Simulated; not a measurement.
**Rn¹⁵⁺ in [Xe] 4f14 5d3: an all-electron calculation**

What are the levels of the radon ion Rn15+, how large are its shells, and how does its energy divide?

The numbers are computed with a radial shooting solver on a logarithmic mesh, Libxc functionals (non-relativistic Kohn-Sham, LDA (Slater exchange, Perdew-Zunger correlation), spin-polarised, spherical densities, point nucleus; open shells are filled with parallel spins first), except any that are marked as measured or tabulated.

## (1) What is computed

- element: radon (Z = 86)
- charge: +15
- electrons: 71
- configuration: [Xe] 4f14 5d3

The outer shells:

Rn¹⁵⁺
```
[Xe] core
4f [↑↓][↑↓][↑↓][↑↓][↑↓][↑↓][↑↓]
5d [↑ ][↑ ][↑ ][  ][  ]
```

In the logs a row gives level, spin channel, occupation and eigenvalue; Etot, Ekin, Encl (electron-nucleus), Eh (Hartree) and Exc are energies, all in hartree; err is the last residual, it the number of iterations.

## (2) Self-consistent calculation

Settings of this run:

```text
Z 86
configuration [Xe] 4f14 5d3
relativity non-relativistic
functional lda,pz
spin polarised
nucleus point
```

Output:

```text
1s      1   1.0000       -3215.58164289
2s      1   1.0000        -557.38011172
2p      1   3.0000        -538.34994437
3s      1   1.0000        -143.99115808
3p      1   3.0000        -134.80525686
3d      1   5.0000        -117.61334489
4s      1   1.0000         -41.66609372
4p      1   3.0000         -37.54366998
4d      1   5.0000         -29.88581278
4f      1   7.0000         -19.38107650
5s      1   1.0000         -15.65246541
5p      1   3.0000         -14.07167488
5d      1   3.0000         -11.29153358
1s      2   1.0000       -3215.58047481
2s      2   1.0000        -557.35664453
2p      2   3.0000        -538.33076466
3s      2   1.0000        -143.97797365
3p      2   3.0000        -134.79245957
3d      2   5.0000        -117.59625003
4s      2   1.0000         -41.64450071
4p      2   3.0000         -37.52074859
4d      2   5.0000         -29.85936043
4f      2   7.0000         -19.35237452
5s      2   1.0000         -15.53115605
5p      2   3.0000         -13.94815439
5d      2   0.0000         -11.16652185
Etot -21789.18715656667
Ekin 21783.179830690515
Encl -51036.074203051336
Eh 7834.574292638822
Exc -370.86707684467234
err 1.2145613687209e-09
it 15
```

## (3) Orbitals and density

Radial moments (bohr):

```csv
level,occupation,energy (eV),<r>,outermost maximum (interpolated),90 % within,nodes
1s up,1,-87500,0.01760,0.0117,0.0313,0
1s down,1,-87500,0.01760,0.0117,0.0313,0
2s up,1,-15167.1,0.07386,0.0633,0.113,1
2s down,1,-15166.4,0.07386,0.0633,0.113,1
2p up,3,-14649.2,0.06232,0.0490,0.100,0
2p down,3,-14648.7,0.06232,0.0490,0.100,0
3s up,1,-3918.2,0.1850,0.172,0.269,2
3s down,1,-3917.8,0.1850,0.172,0.269,2
3p up,3,-3668.2,0.1757,0.161,0.261,1
3p down,3,-3667.9,0.1757,0.161,0.261,1
3d up,5,-3200.4,0.1527,0.126,0.235,0
3d down,5,-3200.0,0.1527,0.126,0.235,0
4s up,1,-1133.8,0.3997,0.379,0.570,3
4s down,1,-1133.2,0.3996,0.379,0.569,3
4p up,3,-1021.6,0.4005,0.376,0.577,2
4p down,3,-1021.0,0.4004,0.376,0.577,2
4d up,5,-813.23,0.4001,0.365,0.592,1
4d down,5,-812.51,0.3999,0.365,0.591,1
4f up,7,-527.39,0.3949,0.315,0.615,0
4f down,7,-526.60,0.3944,0.315,0.614,0
5s up,1,-425.93,0.8186,0.786,1.15,4
5s down,1,-422.62,0.8176,0.784,1.15,4
5p up,3,-382.91,0.8505,0.812,1.20,3
5p down,3,-379.55,0.8498,0.810,1.20,3
5d up,3,-307.26,0.9270,0.873,1.32,2
5d down,0,-303.86,0.9273,0.872,1.32,2
```

Radial density 4πr²ρ:

```csv
r (bohr),4πr²ρ (e/bohr)
0.000668,2.287
0.00100,4.880
0.00150,9.977
0.00225,19.82
0.00339,36.89
0.00506,61.75
0.00760,90.81
0.0114,109.8
0.0172,107.3
0.0257,104.4
0.0386,136.0
0.0580,156.5
0.0865,132.4
0.130,149.6
0.196,112.0
0.294,101.0
0.439,80.00
0.660,28.87
0.993,14.89
1.48,1.561
```

Slater integrals of the outer shells (eV):

```csv
integral,shells,value
F0,"5d, 5d",26.325
F2,"5d, 5d",14.142
F4,"5d, 5d",9.740
F0,"5d, 5p",27.408
F2,"5d, 5p",14.694
G1,"5d, 5p",18.598
G3,"5d, 5p",11.853
F0,"5d, 5s",27.859
G2,"5d, 5s",14.393
F0,"5d, 4f",33.026
```

X-ray form factor f at sin θ/λ (1/Å): 0.05: 70.71, 0.15: 68.50, 0.25: 64.52, 0.4: 56.76, 0.6: 46.41, 1: 31.74, 1.5: 20.78.

## (4) Results

```
                        quantity                    value
                    total energy      -21789.1872 hartree
exchange-correlation share of it                   1.70 %
                            −T/E                   0.9997
          highest occupied level        5d up, -307.26 eV
    most extended occupied level  5d up, <r> = 0.927 bohr
 radius at density 0.001 e/bohr³                2.02 bohr
    maxima of the radial density                        4
         ionisation energy, NIST          317 (theory) eV
```

**Reading.** 5 principal shells are occupied and 4 maxima appear in the radial density; where shells overlap, one shows as a shoulder or not at all. −T/E = 0.9997, near the virial value of 1. The top level binds by 307.26 eV, 97 % of the NIST ionisation energy of 317 eV. Relativity is left out here, which matters for elements this heavy. Open shells are spherical and high-spin; term and fine-structure splittings are not resolved.

Cost: the run behind this took 0.28 s (wall time) on one thread (processor not recorded).
